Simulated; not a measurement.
# Sc4SiN: one candidate of a structure search, part 3 of 3

The task: take a trial cell of Sc4SiN to zero force and stress.

DFT PBE, scalar-relativistic, plane waves, PAW. The steps go on from the part before.

**6. Full relaxation**

The end of the coarse run is made exact in the group found at a tolerance of 0.06 Å and reduced to its primitive cell.

input.yaml

```yaml
crystal:
  lattice:
    - [0.0, 3.8528854223, 3.8528854223]
    - [3.8528854223, 0.0, 3.8528854223]
    - [3.8528854223, 3.8528854223, 0.0]
  atoms:
    - { symbol: Sc, position: [0.3739344672, 0.3739344672, 0.3739344672] }
    - { symbol: Sc, position: [0.3739344672, 0.8781965985, 0.3739344672] }
    - { symbol: Sc, position: [0.3739344672, 0.3739344672, 0.8781965985] }
    - { symbol: Sc, position: [0.8781965985, 0.3739344672, 0.3739344672] }
    - { symbol: Si, position: [0.0, 0.0, 0.0] }
    - { symbol: "N", position: [0.75, 0.75, 0.75] }
basis:
  ecutwfc: 420
kpoints:
  mp_grid: { grid: [8, 8, 8] }
hamiltonian:
  xc: pbe
scf:
  occupations: { method: gaussian, width: 0.1 }
output:
  forces: true
  stress: true
  eigenvalues: true
relax:
  adjacent_minimum: "off"
  f_tol: 0.01
  max_steps: 80
  cell: { stress_tol: 0.05 }
```

Started as:

```sh
dft run input.yaml --threads 1 --pin off --max-ram 2560MiB --backend cpu --events-out ev --progress --plain --runs-dir out
```

What it wrote:

```text
Warning: RAYON_NUM_THREADS=1 ignored (pool sized by the plan → 1); use --threads N
Engine: dft, x86_64-unknown-linux-gnu
Pseudopotentials: kind: paw
Pseudopotential: Sc, paw, valence charge 11, recommended cutoff 420 eV (normal), Sc.paw
Pseudopotential: Si, paw, valence charge 4, recommended cutoff 420 eV (normal), Si.paw
Pseudopotential: N, paw, valence charge 5, recommended cutoff 420 eV (normal), N.paw
Functional definition: PBE
  parameter kappa = 0.804
  parameter beta = 0.06672455060314922
  exchange = pbe_x(kappa = kappa, mu = beta*pi^2/3)
  correlation = pbe_c(beta = beta)
Crystal: 6 atoms, lattice volume = 114.390 Å³
Basis set: ecut = 420 eV, 2229 PW (Γ), exchange–correlation on 80×80×80 points (8 copies of the dense FFT grid, shifted against one another)
Bands: 33, of which v1, the nominal top of the filled ones, is band 27 counted from 1 (26 counted from 0)
Symmetry: 24 space group operations
Space group: F-43m (ITA 216), of the structure as read, at distance tolerance 4.9e-5 Å
k-points: 29 of 512 (time reversal used)
Non-local potential: Sc, projectors of the file, l = 0: 3, l = 1: 2, l = 2: 3, l = 3: 1
Non-local potential: Si, projectors of the file, l = 0: 2, l = 1: 2, l = 2: 2
Non-local potential: N, projectors of the file, l = 0: 2, l = 1: 2, l = 2: 1
PAW form: soft (Blöchl's): semilocal exchange-correlation on the pseudo side does not see the compensation charge
PAW one-centre angular grid: Sc, 590 points (default); XC on 64 Gauss nodes
PAW one-centre angular grid: Si, 110 points (default); XC on 64 Gauss nodes
PAW one-centre angular grid: N, 110 points (default); XC on 64 Gauss nodes
Initial density: superposition of atomic densities (neutral atoms: chi_scale 0, normalization atom), corrected by the library's trained network
Initial wavefunctions: pseudopotential atomic-orbital guess
Functional: x = pbe(κ = 0.804, μ = 0.2195149727645171), c = pbe(β = 0.06672455060314922)
SCF iter   1: F=—  HF=-9557.511288 eV  |F-HF|=—  |Δ(HF+E_count)|=         —  Δρ=7.10e-3  dr2=1.03e-1  ethr=1.77e-3  ⟨swp⟩=5.3  Hψ=4067  notcnv=0
preconditioner: auto → Kerker (q_TF=auto, 2.400 Å⁻¹)  [metal: Δε(μ)=0.026 eV  Ē_g=4.106 eV  σ=0.100 eV  W_gap=0.15  n_scr=26 (ndim 8)  ℏωp=15.9 eV  f_vac=0.000  D(μ)=6.57/eV (n_scr^D=58)]
SCF iter   2: F=—  HF=-9557.503569 eV  |F-HF|=—  |Δ(HF+E_count)|=   7.72e-3  Δρ=2.83e-3  dr2=1.43e-2  ethr=1.94e-4  ⟨swp⟩=1.0  Hψ=1189  notcnv=0
SCF iter   3: F=—  HF=-9557.502279 eV  |F-HF|=—  |Δ(HF+E_count)|=   1.29e-3  Δρ=9.03e-4  dr2=1.27e-3  ethr=2.69e-5  ⟨swp⟩=2.0  Hψ=1186  notcnv=0
SCF iter   4: F=—  HF=-9557.502202 eV  |F-HF|=—  |Δ(HF+E_count)|=   7.74e-5  Δρ=1.26e-4  dr2=2.46e-5  ethr=2.40e-6  ⟨swp⟩=2.0  Hψ=1215  notcnv=0
SCF iter   5: F=—  HF=-9557.502212 eV  |F-HF|=—  |Δ(HF+E_count)|=   1.04e-5  Δρ=2.98e-5  dr2=1.54e-6  ethr=4.64e-8  ⟨swp⟩=2.0  Hψ=1234  notcnv=0
SCF iter   6: F=—  HF=-9557.502212 eV  |F-HF|=—  |Δ(HF+E_count)|=   7.95e-8  Δρ=9.51e-6  dr2=1.26e-7  ethr=1.89e-10  ⟨swp⟩=8.9  Hψ=3981  notcnv=0
SCF iter   7: F=-9557.502212 eV  HF=-9557.502212 eV  |F-HF|=1.43e-9  |Δ(HF+E_count)|=   1.18e-8  Δρ=1.92e-6  dr2=6.07e-9  ethr=1.89e-10  ⟨swp⟩=4.1  Hψ=2899  notcnv=0
SCF 1 converged in 7 iterations: F = -9557.502212 eV  dr2 = 6.07e-9
relax step   1: F+E_penalty+E_count = -9557.50221242 eV  Δ(F+E_penalty+E_count) = +0.000e0 eV  max|allowed force component| = 1.088e-2 eV/Å  Δτ_max = 0.0000 Å  P = +0.257 GPa  Ω = 114.390 Å³  (7 SCF iters, dr2 threshold 1.00e-7 eV, accepted)
Crystal: 6 atoms, lattice volume = 114.952 Å³
Initial density: handed on by an earlier stage of this run
Initial wavefunctions: those handed on with the density
iter 1 solved again at ethr=1.13e-5 eV; its pass at ethr=3.10e-3 eV (dr2=6.00e-3 eV) is discarded
SCF iter   1: F=—  HF=-9557.502914 eV  |F-HF|=—  |Δ(HF+E_count)|=         —  Δρ=1.43e-3  dr2=5.92e-3  ethr=1.13e-5  ⟨swp⟩=1.0  Hψ=3852  notcnv=0
preconditioner: auto → Kerker (q_TF=auto, 2.398 Å⁻¹)  [metal: Δε(μ)=0.016 eV  Ē_g=4.137 eV  σ=0.100 eV  W_gap=0.09  n_scr=26 (ndim 8)  ℏωp=15.9 eV  f_vac=0.000  D(μ)=6.71/eV (n_scr^D=58)]
SCF iter   2: F=—  HF=-9557.502446 eV  |F-HF|=—  |Δ(HF+E_count)|=   4.68e-4  Δρ=4.44e-4  dr2=8.11e-4  ethr=1.12e-5  ⟨swp⟩=1.3  Hψ=966  notcnv=0
SCF iter   3: F=—  HF=-9557.502348 eV  |F-HF|=—  |Δ(HF+E_count)|=   9.80e-5  Δρ=1.16e-4  dr2=3.78e-5  ethr=1.53e-6  ⟨swp⟩=1.9  Hψ=1034  notcnv=0
SCF iter   4: F=—  HF=-9557.502335 eV  |F-HF|=—  |Δ(HF+E_count)|=   1.29e-5  Δρ=3.57e-5  dr2=2.46e-6  ethr=7.13e-8  ⟨swp⟩=2.0  Hψ=1269  notcnv=0
iter 5 did not close the SCF: its close was put off for the readings that it lacked (scf_convergence_deferred on its scf_iter line)
SCF iter   5: F=-9557.502335 eV  HF=-9557.502335 eV  |F-HF|=2.15e-8  |Δ(HF+E_count)|=   3.50e-7  Δρ=6.94e-6  dr2=8.40e-8  ethr=4.64e-9  ⟨swp⟩=2.0  Hψ=1252  notcnv=0
SCF iter   6: F=-9557.502335 eV  HF=-9557.502335 eV  |F-HF|=2.66e-10  |Δ(HF+E_count)|=   4.15e-9  Δρ=1.86e-6  dr2=2.98e-9  ethr=1.59e-10  ⟨swp⟩=2.3  Hψ=3240  notcnv=0
SCF 2 converged in 6 iterations: F = -9557.502335 eV  dr2 = 2.98e-9
relax step   2: F+E_penalty+E_count = -9557.50233515 eV  Δ(F+E_penalty+E_count) = -1.227e-4 eV  max|allowed force component| = 3.571e-3 eV/Å  Δτ_max = 0.0008 Å  P = +0.004 GPa  Ω = 114.952 Å³  energy of the carried Pulay correction = -3.545e-4 eV  (6 SCF iters, dr2 threshold 1.66e-7 eV, accepted)
Initial wavefunctions: pseudopotential atomic-orbital guess (no wavefunctions were taken with the density)
iter 1 solved again at ethr=5.86e-7 eV; its pass at ethr=3.10e-3 eV (dr2=3.10e-4 eV) is discarded
SCF iter   1: F=—  HF=-9557.502665 eV  |F-HF|=—  |Δ(HF+E_count)|=         —  Δρ=1.21e-5  dr2=4.62e-8  ethr=5.86e-7  ⟨swp⟩=3.1  Hψ=6282  notcnv=0
eigensolver tolerance schedule: the retry pair's looser diagonalisation over-reported the residual by 6724.08 of it (diagonalisation noise at an unbounded share of the residual, at the tolerance the schedule requests for it); recorded, not acted on — ethr = c·dr2/N_el stays at c = 1.0e-1
preconditioner: auto → Kerker (q_TF=auto, 2.398 Å⁻¹)  [metal: Δε(μ)=0.007 eV  Ē_g=4.127 eV  σ=0.100 eV  W_gap=0.04  n_scr=26 (ndim 8)  ℏωp=15.9 eV  f_vac=0.000  D(μ)=6.67/eV (n_scr^D=58)]
SCF iter   2: F=—  HF=-9557.502665 eV  |F-HF|=—  |Δ(HF+E_count)|=   7.75e-8  Δρ=5.98e-6  dr2=6.96e-9  ethr=8.71e-11  ⟨swp⟩=3.0  Hψ=1545  notcnv=0
SCF iter   3: F=—  HF=-9557.502665 eV  |F-HF|=—  |Δ(HF+E_count)|=   2.55e-8  Δρ=1.29e-6  dr2=9.36e-10  ethr=1.31e-11  ⟨swp⟩=2.0  Hψ=1294  notcnv=0
SCF iter   4: F=—  HF=-9557.502665 eV  |F-HF|=—  |Δ(HF+E_count)|=  9.31e-10  Δρ=2.69e-7  dr2=7.87e-11  ethr=1.77e-12  ⟨swp⟩=2.0  Hψ=1254  notcnv=0
iter 5 did not close the SCF: its close was put off for the readings that it lacked (scf_convergence_deferred on its scf_iter line)
SCF iter   5: F=-9557.502665 eV  HF=-9557.502665 eV  |F-HF|=0.00e0  |Δ(HF+E_count)|=  2.00e-11  Δρ=7.93e-8  dr2=1.10e-11  ethr=1.00e-12  ⟨swp⟩=1.0  Hψ=957  notcnv=0
iter 6 did not close the SCF: its close was put off for the readings that it lacked (scf_convergence_deferred on its scf_iter line)
SCF iter   6: F=-9557.502665 eV  HF=-9557.502665 eV  |F-HF|=1.82e-12  |Δ(HF+E_count)|=  1.82e-12  Δρ=1.68e-8  dr2=5.40e-13  ethr=1.00e-12  ⟨swp⟩=1.0  Hψ=957  notcnv=0
iter 7 did not close the SCF: its close was put off for the readings that it lacked (scf_convergence_deferred on its scf_iter line)
SCF iter   7: F=-9557.502665 eV  HF=-9557.502665 eV  |F-HF|=1.82e-12  |Δ(HF+E_count)|=  1.82e-12  Δρ=5.15e-9  dr2=3.15e-14  ethr=1.00e-12  ⟨swp⟩=1.0  Hψ=957  notcnv=0
iter 8 did not close the SCF: its close was put off for the readings that it lacked (scf_convergence_deferred on its scf_iter line)
SCF iter   8: F=-9557.502665 eV  HF=-9557.502665 eV  |F-HF|=0.00e0  |Δ(HF+E_count)|=  3.64e-12  Δρ=1.39e-9  dr2=2.98e-15  ethr=1.00e-12  ⟨swp⟩=1.0  Hψ=957  notcnv=0
SCF iter   9: F=-9557.502665 eV  HF=-9557.502665 eV  |F-HF|=0.00e0  |Δ(HF+E_count)|=  5.46e-12  Δρ=3.91e-10  dr2=2.57e-16  ethr=1.00e-12  ⟨swp⟩=1.8  Hψ=2119  notcnv=0
SCF 3 converged in 9 iterations: F = -9557.502665 eV  dr2 = 2.57e-16
relax step   3: F+E_penalty+E_count = -9557.50266518 eV  Δ(F+E_penalty+E_count) = -3.300e-4 eV  max|allowed force component| = 3.580e-3 eV/Å  Δτ_max = 0.0000 Å  P = +0.007 GPa  Ω = 114.952 Å³  stress off target by 7.42e-3 GPa  SCF on the basis re-selected at this cell (its energy is not comparable with the rows above)  (9 SCF iters)
basis re-selected at this cell: Δ(F+E_penalty+E_count) = -3.300e-4 eV, ΔP = +0.004 GPa vs the last step (what re-selecting the basis moved, of the pressure what is left beyond the Pulay correction that the steps carried, after the strain that the cell walked since its last selection, with what the two solves' SCF thresholds leave and, on support functions, any second-order correction that the steps lacked; it is no measure of the basis error at this ecutwfc). This SCF's stress stands 7.42e-3 GPa from its target on what of the cell is left free (relax.cell.stress_tol is 5.00e-2 GPa) and its largest allowed force component is 3.58e-3 eV/Å (relax.f_tol is 1.00e-2 eV/Å): within both
SCF converged after 9 iterations
Free energy (F): -9557.502665 eV
Harris-Foulkes:  -9557.502665 eV  (|F-HF|=0.00e0)
Internal energy: -9557.469303 eV  (E = F + TS)
E sigma→0 (E₀):  -9557.485984 eV
Entropy (-TS):   -0.033362 eV (-5.560 meV/atom)
Fermi energy:    9.583494 eV
--- Per-component energies (eV) ---
  E_band       = -620.977152
  E_kinetic    = 1213.198220
  E_local      = -3900.191130  (includes V_loc(G=0)·N_el)
  E_nonlocal   = 415.817951
  E_hartree    = 1390.163846
  E_xc         = -531.495519
  E_vxc        = -638.429212  (∫ρ·V_xc dr)
  E_paw        = -4464.956721  (= ΣΔE_a)
  E_vpaw       = -491.700804  (= ΣTr[D̂ρ^β])
  E_aug_tail   = 0.000131  (compensation charges beyond the density's cutoff)
  E_ewald      = -3680.006081
  E_smearing   = -0.033362  (= −TS)
  E_closure    = -0.000000  (closes the sum)
  Σ components = -9557.502665   (vs F -9557.502665, Δ=0.00e0)
--- Forces (eV/Å), atoms counted from 1 ---
  atom   1  Sc    -0.00357968    -0.00357968    -0.00357968
  atom   2  Sc     0.00357968    -0.00357968     0.00357968
  atom   3  Sc     0.00357968     0.00357968    -0.00357968
  atom   4  Sc    -0.00357968     0.00357968     0.00357968
  atom   5  Si    -0.00000000    -0.00000000    -0.00000000
  atom   6  N     -0.00000000    -0.00000000    -0.00000000
  max |Σ_I F_I| component: 1.80e-16 eV/Å
--- Stress (GPa, compression-positive) ---
        0.007416      -0.000000      -0.000000
        0.000000       0.007416       0.000000
       -0.000000       0.000000       0.007416
  P = ⅓ Tr σ = 0.0074 GPa (0.074 kbar)
--- Band table (eV; the first three rows and the last of 29) ---
  k-point 0: bands = ["-39.8166", "-39.5068", "-39.5068", "-39.5068", "-19.4075", "-18.7282", "-18.7282", "-18.7282", "-18.5181", "-18.5181", "-17.9594", "-17.9594", "-17.9594", "-17.7155", "-17.7155", "-17.7155", "-2.6110", "2.5296", "6.2502", "6.8988", "6.8988", "6.8988", "8.4602", "8.4602", "8.4602", "8.8805", "8.8805", "8.8805", "9.8000", "9.8000", "11.2085", "12.6903", "12.6903"]
  k-point 1: bands = ["-39.8081", "-39.5158", "-39.5068", "-39.5068", "-19.3697", "-18.7182", "-18.7111", "-18.7111", "-18.5097", "-18.5097", "-17.9803", "-17.9803", "-17.9593", "-17.7722", "-17.7228", "-17.7228", "-2.5972", "2.5285", "6.3070", "6.9494", "6.9494", "7.0557", "8.0890", "8.3987", "8.3987", "9.0086", "9.0086", "9.0702", "9.8722", "9.8722", "11.5291", "12.3402", "12.3402"]
  k-point 2: bands = ["-39.7853", "-39.5401", "-39.5069", "-39.5069", "-19.2729", "-18.6792", "-18.6722", "-18.6722", "-18.4762", "-18.4762", "-18.0451", "-18.0451", "-17.9592", "-17.9293", "-17.7373", "-17.7373", "-2.5644", "2.5401", "6.3129", "7.0804", "7.0804", "7.2866", "7.9852", "8.3149", "8.3149", "9.2292", "9.2292", "9.3179", "10.1256", "10.1256", "11.6028", "11.7391", "11.7391"]
  k-point 28: bands = ["-39.6768", "-39.6515", "-39.5073", "-39.5073", "-18.8235", "-18.7713", "-18.5496", "-18.5317", "-18.3452", "-18.3246", "-18.2942", "-18.2916", "-18.0784", "-18.0769", "-17.8491", "-17.8478", "-2.4968", "2.6741", "6.3139", "6.3334", "7.8809", "7.9700", "8.4905", "8.6598", "9.0667", "9.2499", "9.5896", "9.6868", "10.3455", "10.4252", "10.6365", "11.0094", "11.5304"]
--- Relaxed structure (2 steps of the walk, 2 accepted, 1 SCFs on fresh bases) ---
  F+E_penalty+E_count = -9557.50266518 eV   max|allowed force component| = 3.580e-3 eV/Å   (the final SCF, on the basis selected at the relaxed cell)
  cell:  # Å, volume = 114.9523 Å³
    - [3.566760423026913e-34, 3.8591876383082315, 3.8591876383082315]
    - [3.8591876383082315, 1.8343339318424123e-33, 3.8591876383082315]
    - [3.8591876383082315, 3.8591876383082315, 1.5795653301976327e-33]
  atoms:
    - { symbol: Sc, position: [0.3739964633057391, 0.3739964633057391, 0.3739964633057391] }
    - { symbol: Sc, position: [0.3739964633057391, 0.8780106100827825, 0.3739964633057391] }
    - { symbol: Sc, position: [0.3739964633057391, 0.3739964633057391, 0.8780106100827825] }
    - { symbol: Sc, position: [0.8780106100827825, 0.3739964633057391, 0.3739964633057391] }
    - { symbol: Si, position: [-1.4070002785578716e-20, 2.3450004642634275e-21, 2.3450004642634275e-21] }
    - { symbol: N, position: [0.75, 0.75, 0.75] }
```

It took 31 s on 1 thread of Intel Xeon Platinum 8375C at 2.90GHz (Ice Lake), shared host; peak memory 0.47 GiB.

Relaxation path:

```
step  energy from step 1 (eV/cell)  largest force component (eV/Å)  pressure (GPa)  volume (Å³)
   1                        0.0000                          0.0109            0.26       114.39
   2                       -0.0001                          0.0036            0.00       114.95
   3                       -0.0005                          0.0036            0.01       114.95
```

Step 1 is the start. Step 3 repeats the geometry before it on a plane-wave basis chosen anew for that cell, so its energy need not be comparable with the rows above.

Lengths and angles in the start's conventional setting:

|  | before | after | change |
| --- | --- | --- | --- |
| a (Å) | 7.706 | 7.718 | +0.2 % |
| b (Å) | 7.706 | 7.718 | +0.2 % |
| c (Å) | 7.706 | 7.718 | +0.2 % |
| volume (Å³/atom) | 19.07 | 19.16 | +0.5 % |
| shortest distance (Å) | 2.701 | 2.707 | +0.2 % |
| space group (0.01 Å) | F-43m | F-43m | same |

The run keeps the 24 symmetry operations of the start, so it could not have lowered the symmetry.

**7. A run with other settings**

input.yaml: that of step 6 with these lines changed.

```diff
@@ -6,3 +6,3 @@
   atoms:
-    - { symbol: Sc, position: [0.3739344672, 0.3739344672, 0.3739344672] }
+    - { symbol: SCx, position: [0.3739344672, 0.3739344672, 0.3739344672] }
     - { symbol: Sc, position: [0.3739344672, 0.8781965985, 0.3739344672] }
@@ -20,6 +20,7 @@
   occupations: { method: gaussian, width: 0.1 }
+  max_iter: 75
 output:
   forces: true
+  eigenvalues: true
   stress: true
-  eigenvalues: true
 relax:
```

Started as:

```sh
dft run input.yaml --threads 1 --pin off --max-ram 2560MiB --backend cpu --events-out ev --progress --plain --runs-dir out
```

What it wrote:

```text
Error: YAML parse error: error: line 7 column 17: `SCx` is not an element symbol (H … Og, case-exact)
 --> <input>:7:17
  |
5 |     - [3.8528854223, 3.8528854223, 0.0]
6 |   atoms:
7 |     - { symbol: SCx, position: [0.3739344672, 0.3739344672, 0.3739344672] }
  |                 ^ `SCx` is not an element symbol (H … Og, case-exact)
8 |     - { symbol: Sc, position: [0.3739344672, 0.8781965985, 0.3739344672] }
9 |     - { symbol: Sc, position: [0.3739344672, 0.3739344672, 0.8781965985] }
  |
```

Wall time 0.02 s (1 thread of Intel Xeon Platinum 8375C at 2.90GHz (Ice Lake), shared host); peak memory 0.026 GiB.

**8. Reading the log**

Nothing was computed: the input was turned down at the start. It says: «line 7 column 17: `SCx` is not an element symbol (H … Og, case-exact)»

The element symbol can't be resolved, so no basis or potential can be found for that atom.

Remedy: write the element's symbol correctly.

**9. Outcome**

The summary covers parts 1 to 3. Changes of volume or cell count from the first structure of part 1.

| quantity | value |
| --- | --- |
| symmetry at the end (tolerance 0.05 Å) | space group F-43m (No. 216) |
| conventional cell | a = 7.718 Å, b = 7.718 Å, c = 7.718 Å, α = 90.00°, β = 90.00°, γ = 90.00° |
| volume | 19.16 Å³/atom |
| energy over the elements (uncorrected; H, N, O, F and Cl as molecules) | +0.93 eV/atom |
| gap on the mesh | none (metal) |

The space group F-43m (No. 216) is kept, and the volume per atom grows by 25.5 % from the first guess. With a positive formation energy it can't be a ground state. No finished test with a distortion of lower symmetry is shown, so the end may be a saddle point. A spin-polarised run here lost its starting moments, which speaks against magnetism, though one start doesn't rule it out. Other magnetic orders were not searched.
